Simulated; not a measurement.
# H₇InO₃Si₂: one molecule under many settings

Aim: run H₇InO₃Si₂ under a spread of inputs, and see what each costs and gives.

Method: the settings change from run to run; program: unnamed code, Gaussian basis.

### Step 1. The relaxed structure

The geometry comes from an earlier relaxation with PBE0-D4 in a triple-zeta def2 set; it is a stationary point, not always the lowest conformer. In takes a core potential in def2 sets; no spin-orbit term is included.

SMILES `[OH][In]([O][SiH3])[O][SiH3]`, 13 atoms, charge 0, spin multiplicity 1.

Atoms are counted from 1 here; the program's logs count them from 0.

Bond lengths: O1–In2 1.957 Å, O1–H7 0.961 Å, In2–O3 1.969 Å, In2–O5 1.956 Å, O3–Si4 1.633 Å, Si4–H8 1.492 Å, Si4–H9 1.487 Å, Si4–H10 1.489 Å, O5–Si6 1.635 Å, Si6–H11 1.486 Å, Si6–H12 1.492 Å, Si6–H13 1.489 Å. Angles: In2–O1–H7 111.3°, O1–In2–O3 119.6°, O1–In2–O5 121.6°, O3–In2–O5 118.8°, In2–O3–Si4 136.0°, O3–Si4–H8 111.2°, O3–Si4–H9 108.9°, O3–Si4–H10 111.1°, H8–Si4–H9 108.7°, H8–Si4–H10 108.0°, H9–Si4–H10 108.9°, In2–O5–Si6 135.5°, O5–Si6–H11 108.7°, O5–Si6–H12 111.2°, O5–Si6–H13 111.0°, H11–Si6–H12 108.8°, H11–Si6–H13 109.1°, H12–Si6–H13 108.0°.

Geometry (Å):

| atom | x (Å) | y (Å) | z (Å) |
| --- | --- | --- | --- |
| O1 | 1.8188 | 2.6340 | -1.6381 |
| In2 | 0.8777 | 1.1917 | -0.7097 |
| O3 | -0.9541 | 0.7169 | -1.2556 |
| Si4 | -2.1107 | -0.3066 | -0.7237 |
| O5 | 1.7112 | 0.2021 | 0.7567 |
| Si6 | 1.3010 | -1.0868 | 1.6747 |
| H7 | 1.2728 | 3.0182 | -2.3301 |
| H8 | -2.0765 | -0.4356 | 0.7625 |
| H9 | -3.4422 | 0.2195 | -1.1250 |
| H10 | -1.9332 | -1.6651 | -1.3070 |
| H11 | 2.5429 | -1.7271 | 2.1806 |
| H12 | 0.5306 | -2.0891 | 0.8823 |
| H13 | 0.4616 | -0.6720 | 2.8323 |

### Step 2. PBE-QIDH/def2-SVPD

Contents of in.yaml:

```yaml
crystal:
  periodic: [false, false, false]
  atoms:
    - {symbol: O, position_ang: [1.818804, 2.633996, -1.638099]}
    - {symbol: In, position_ang: [0.877691, 1.191652, -0.709696]}
    - {symbol: O, position_ang: [-0.954069, 0.716936, -1.255621]}
    - {symbol: Si, position_ang: [-2.110670, -0.306575, -0.723676]}
    - {symbol: O, position_ang: [1.711229, 0.202084, 0.756716]}
    - {symbol: Si, position_ang: [1.300952, -1.086804, 1.674699]}
    - {symbol: H, position_ang: [1.272848, 3.018156, -2.330056]}
    - {symbol: H, position_ang: [-2.076518, -0.435634, 0.762455]}
    - {symbol: H, position_ang: [-3.442199, 0.219482, -1.124970]}
    - {symbol: H, position_ang: [-1.933212, -1.665075, -1.306969]}
    - {symbol: H, position_ang: [2.542860, -1.727112, 2.180615]}
    - {symbol: H, position_ang: [0.530641, -2.089111, 0.882322]}
    - {symbol: H, position_ang: [0.461643, -0.672006, 2.832301]}
basis:
  gaussian: {orbitals: def2-SVPD}
hamiltonian: {xc: {name: PBE-QIDH}}
output: {forces: true}
```

Started as:

```console
$ dft run in.yaml --threads 4 --pin off --events-out ev --progress --plain --max-ram 11315MiB
```

Log (excerpt; [...] marks lines left out):

```text
Functional definition: PBE-QIDH
  name "PBE-QIDH"
  cite "Brémond, Sancho-García, Pérez-Jiménez & Adamo, J. Chem. Phys. 141, 031101 (2014) doi:10.1063/1.4890314"
  cite "Perdew, Burke & Ernzerhof, Phys. Rev. Lett. 77, 3865 (1996) doi:10.1103/PhysRevLett.77.3865"
[...]
2102 factors; integrals over basis functions are off by at most 8.9e-4 eV
[...]
mean field -27140.60020813 eV, -997.3986610892 hartree, gradient 3.0e-6 eV, S^2 0.000000; 0 other end points of the search recorded, 0 dependent functions left out
17 core orbitals not correlated: weight in the atoms' cores, before any rotation towards them, 1.000 or more for the frozen orbitals, at most 0.000 for the correlated occupied ones
reference -27140.60023081 eV, -997.3986619226 hartree; 23, 23 occupied and 165, 165 virtual orbitals, 2102 factors
second order -28.08349302 eV of doubles, -0.00000000 eV of singles
[...]
Total energy: -27149.96139515 eV, -997.7426783668 hartree
Atom 0 at     1.818804     2.633996    -1.638099 Å, force     0.081108     0.339864    -0.298046 eV/Å
Atom 1 at     0.877691     1.191652    -0.709696 Å, force    -0.048959    -0.074607     0.048822 eV/Å
Atom 2 at    -0.954069     0.716936    -1.255621 Å, force     0.342650     0.421421    -0.298357 eV/Å
Atom 3 at    -2.110670    -0.306575    -0.723676 Å, force    -0.702326    -0.556760     0.239816 eV/Å
Atom 4 at     1.711229     0.202084     0.756716 Å, force     0.299915     0.469994    -0.239423 eV/Å
Atom 5 at     1.300952    -1.086804     1.674699 Å, force    -0.158088    -0.713168     0.563476 eV/Å
Atom 6 at     1.272848     3.018156    -2.330056 Å, force     0.133044     0.041338     0.033037 eV/Å
Atom 7 at    -2.076518    -0.435634     0.762455 Å, force     0.014219     0.011188    -0.030482 eV/Å
Atom 8 at    -3.442199     0.219482    -1.124970 Å, force     0.034159    -0.017262     0.013695 eV/Å
Atom 9 at    -1.933212    -1.665075    -1.306969 Å, force     0.006077     0.038396     0.014434 eV/Å
Atom 10 at     2.542860    -1.727112     2.180615 Å, force    -0.037242     0.011141    -0.012149 eV/Å
Atom 11 at     0.530641    -2.089111     0.882322 Å, force     0.015175     0.031374     0.003397 eV/Å
Atom 12 at     0.461643    -0.672006     2.832301 Å, force     0.020270    -0.002917    -0.038222 eV/Å
Dipole moment:    -0.121858     0.097925    -0.168758 e Å
```

Wall time 24 s (4 threads of Arm Neoverse V1, shared host); peak memory 0.84 GiB.

Largest force 0.928 eV/Å, dipole 1.10 D.

### Step 3. SPW92/def2-mTZVP

Set apart from the defaults: charge +1, multiplicity 2, the search for lower states set to off.

Edit in.yaml of step 2 so:

```diff
@@ -17,4 +17,7 @@
 basis:
-  gaussian: {orbitals: def2-SVPD}
-hamiltonian: {xc: {name: PBE-QIDH}}
+  gaussian: {orbitals: def2-mTZVP}
+total_charge: 1
+magnetization: {spin_polarized: true, initial_magnetization: 1}
+hamiltonian: {xc: {name: SPW92}}
+scf: {lower_state_search: off}
 output: {forces: true}
```

The command is unchanged.

Log (excerpt; [...] marks lines left out):

```text
Functional definition: SPW92
  name "SPW92"
  cite "Dirac, Proc. Camb. Phil. Soc. 26, 376 (1930) doi:10.1017/S0305004100016108"
  cite "Slater, Phys. Rev. 81, 385 (1951) doi:10.1103/PhysRev.81.385"
  cite "Perdew & Wang, Phys. Rev. B 45, 13244 (1992) doi:10.1103/PhysRevB.45.13244"
[...]
1556 factors; their error is unknown
[...]
mean field -27062.98736102 eV, -994.5464415658 hartree, gradient 2.5e-6 eV, S^2 0.752111; 0 other end points of the search recorded, 0 dependent functions left out
[...]
reference -27062.98743166 eV, -994.5464441618 hartree; 40, 39 occupied and 133, 134 virtual orbitals, 1556 factors
Total energy: -27062.98743166 eV, -994.5464441618 hartree
Atom 0 at     1.818804     2.633996    -1.638099 Å, force     0.586806    -0.591854     0.795065 eV/Å
Atom 1 at     0.877691     1.191652    -0.709696 Å, force     0.447319     0.553927    -0.289885 eV/Å
[...]
Atom 5 at     1.300952    -1.086804     1.674699 Å, force    -0.748347    -0.171993     0.012269 eV/Å
Atom 6 at     1.272848     3.018156    -2.330056 Å, force    -0.601514     0.568719    -0.807546 eV/Å
Atom 7 at    -2.076518    -0.435634     0.762455 Å, force    -0.019014     0.182940     0.280199 eV/Å
Atom 8 at    -3.442199     0.219482    -1.124970 Å, force    -0.430117     0.285335    -0.195681 eV/Å
Atom 9 at    -1.933212    -1.665075    -1.306969 Å, force    -0.010143    -0.135533    -0.305519 eV/Å
Atom 10 at     2.542860    -1.727112     2.180615 Å, force     0.504235    -0.143230     0.141207 eV/Å
Atom 11 at     0.530641    -2.089111     0.882322 Å, force     0.018074    -0.171564    -0.260192 eV/Å
Atom 12 at     0.461643    -0.672006     2.832301 Å, force     0.029039     0.208496     0.286318 eV/Å
Dipole moment:    -0.517860    -0.437334     0.161523 e Å
Checks for a lower state left out: stability, starts, cluster_reference, orbital_swaps, neighbouring_geometries, increment
```

It took 3.1 s on 4 threads of Arm Neoverse V1, shared host; peak memory 0.27 GiB.

Largest force 1.156 eV/Å, ⟨S²⟩ 0.752.

### Step 4. RPBE/def2-TZVPD

Set apart from the defaults: atoms shaken by 0.08 Å, D3(BJ) dispersion, high accuracy.

Contents of in.yaml:

```yaml
crystal:
  periodic: [false, false, false]
  atoms:
    - {symbol: O, position_ang: [1.860718, 2.702174, -1.546743]}
    - {symbol: In, position_ang: [1.027013, 1.302289, -0.774608]}
    - {symbol: O, position_ang: [-0.969709, 0.687337, -1.292558]}
    - {symbol: Si, position_ang: [-2.189358, -0.309874, -0.858878]}
    - {symbol: O, position_ang: [1.740812, 0.104470, 0.660477]}
    - {symbol: Si, position_ang: [1.300865, -1.096112, 1.848527]}
    - {symbol: H, position_ang: [1.273956, 3.129433, -2.315359]}
    - {symbol: H, position_ang: [-2.085843, -0.433612, 0.760062]}
    - {symbol: H, position_ang: [-3.360558, 0.285767, -1.125069]}
    - {symbol: H, position_ang: [-1.993586, -1.651828, -1.251701]}
    - {symbol: H, position_ang: [2.644583, -1.856301, 2.129636]}
    - {symbol: H, position_ang: [0.454750, -2.019854, 0.965639]}
    - {symbol: H, position_ang: [0.526540, -0.788142, 2.869082]}
basis:
  gaussian: {orbitals: def2-TZVPD}
hamiltonian: {xc: {name: RPBE}, dispersion: d3bj}
accuracy: high
output: {forces: true}
```

The command is unchanged.

Log (excerpt; [...] marks lines left out):

```text
Functional definition: RPBE
  name "RPBE"
  cite "Hammer, Hansen & Nørskov, Phys. Rev. B 59, 7413 (1999) doi:10.1103/PhysRevB.59.7413"
  cite "Perdew, Burke & Ernzerhof, Phys. Rev. Lett. 77, 3865 (1996) doi:10.1103/PhysRevLett.77.3865"
[...]
5613 factors; integrals over basis functions are off by at most 2.5e-8 eV
[...]
mean field -27188.35047014 eV, -999.1534508517 hartree, gradient 7.5e-8 eV, S^2 0.000000; 0 other end points of the search recorded, 0 dependent functions left out
[...]
reference -27188.35047666 eV, -999.1534510912 hartree; 40, 40 occupied and 285, 285 virtual orbitals, 5613 factors
Total energy: -27190.01201855 eV, -999.2145116296 hartree
Atom 0 at     1.860718     2.702174    -1.546743 Å, force     0.663090     5.409749    -4.670451 eV/Å
Atom 1 at     1.027013     1.302289    -0.774608 Å, force    -4.185041    -5.523160     2.804559 eV/Å
[...]
Atom 3 at    -2.189358    -0.309874    -0.858878 Å, force     3.795061     0.025823     3.832366 eV/Å
Atom 4 at     1.740812     0.104470     0.660477 Å, force    -0.146582    -0.412478     1.462486 eV/Å
Atom 5 at     1.300865    -1.096112     1.848527 Å, force     3.088116    -1.204820    -6.474193 eV/Å
Atom 6 at     1.273956     3.129433    -2.315359 Å, force     1.765498    -1.170577     2.216985 eV/Å
Atom 7 at    -2.085843    -0.433612     0.760062 Å, force    -0.358553     0.039279    -1.235145 eV/Å
Atom 8 at    -3.360558     0.285767    -1.125069 Å, force    -3.336316     1.375599    -1.031050 eV/Å
Atom 9 at    -1.993586    -1.651828    -1.251701 Å, force    -0.029860    -1.599701    -0.894767 eV/Å
Atom 10 at     2.644583    -1.856301     2.129636 Å, force    -0.915092     0.675402     0.206974 eV/Å
Atom 11 at     0.454750    -2.019854     0.965639 Å, force     0.218129    -0.020040     0.570935 eV/Å
Atom 12 at     0.526540    -0.788142     2.869082 Å, force    -2.225189     1.476622     3.646782 eV/Å
Dipole moment:     0.161653     0.421993    -0.230433 e Å
```

It took 42 s on 4 threads of Arm Neoverse V1, shared host; peak memory 3.3 GiB.

Largest force 7.476 eV/Å, dipole 2.44 D.

### Step 5. r2SCAN/def2-mTZVP

Options: coordinates scaled by 1.25, D3(BJ) with three-body dispersion, the search for lower states set to off.

Contents of in.yaml:

```yaml
crystal:
  periodic: [false, false, false]
  atoms:
    - {symbol: O, position_ang: [2.273505, 3.292495, -2.047624]}
    - {symbol: In, position_ang: [1.097114, 1.489565, -0.887120]}
    - {symbol: O, position_ang: [-1.192586, 0.896170, -1.569526]}
    - {symbol: Si, position_ang: [-2.638337, -0.383218, -0.904595]}
    - {symbol: O, position_ang: [2.139036, 0.252605, 0.945895]}
    - {symbol: Si, position_ang: [1.626190, -1.358504, 2.093373]}
    - {symbol: H, position_ang: [1.591060, 3.772695, -2.912569]}
    - {symbol: H, position_ang: [-2.595647, -0.544543, 0.953068]}
    - {symbol: H, position_ang: [-4.302749, 0.274352, -1.406212]}
    - {symbol: H, position_ang: [-2.416515, -2.081344, -1.633711]}
    - {symbol: H, position_ang: [3.178575, -2.158890, 2.725768]}
    - {symbol: H, position_ang: [0.663301, -2.611388, 1.102903]}
    - {symbol: H, position_ang: [0.577054, -0.840008, 3.540377]}
basis:
  gaussian: {orbitals: def2-mTZVP}
hamiltonian: {xc: {name: r2SCAN}, dispersion: d3bjatm}
scf: {lower_state_search: off}
```

Same command.

Log (excerpt; [...] marks lines left out):

```text
Functional definition: r2SCAN
  name "r2SCAN"
  cite "Furness, Kaplan, Ning, Perdew & Sun, J. Phys. Chem. Lett. 11, 8208 (2020) doi:10.1021/acs.jpclett.0c02405"
  cite "Furness, Kaplan, Ning, Perdew & Sun, J. Phys. Chem. Lett. 11, 9248 (2020) doi:10.1021/acs.jpclett.0c03077"
  parent r2scan
[...]
1556 factors; their error is unknown
[...]
mean field -27175.82865010 eV, -998.6932824528 hartree, gradient 1.7e-6 eV, S^2 0.000000; 0 other end points of the search recorded, 0 dependent functions left out
reference -27175.82867638 eV, -998.6932834186 hartree; 40, 40 occupied and 133, 133 virtual orbitals, 1556 factors
Total energy: -27175.92916497 eV, -998.6969763064 hartree
Checks for a lower state left out: stability, starts, cluster_reference, orbital_swaps, neighbouring_geometries, increment
```

Run time: 3.3 s. Hardware: 4 threads of Arm Neoverse V1, shared host.

(Continued in part 2 of 2.)
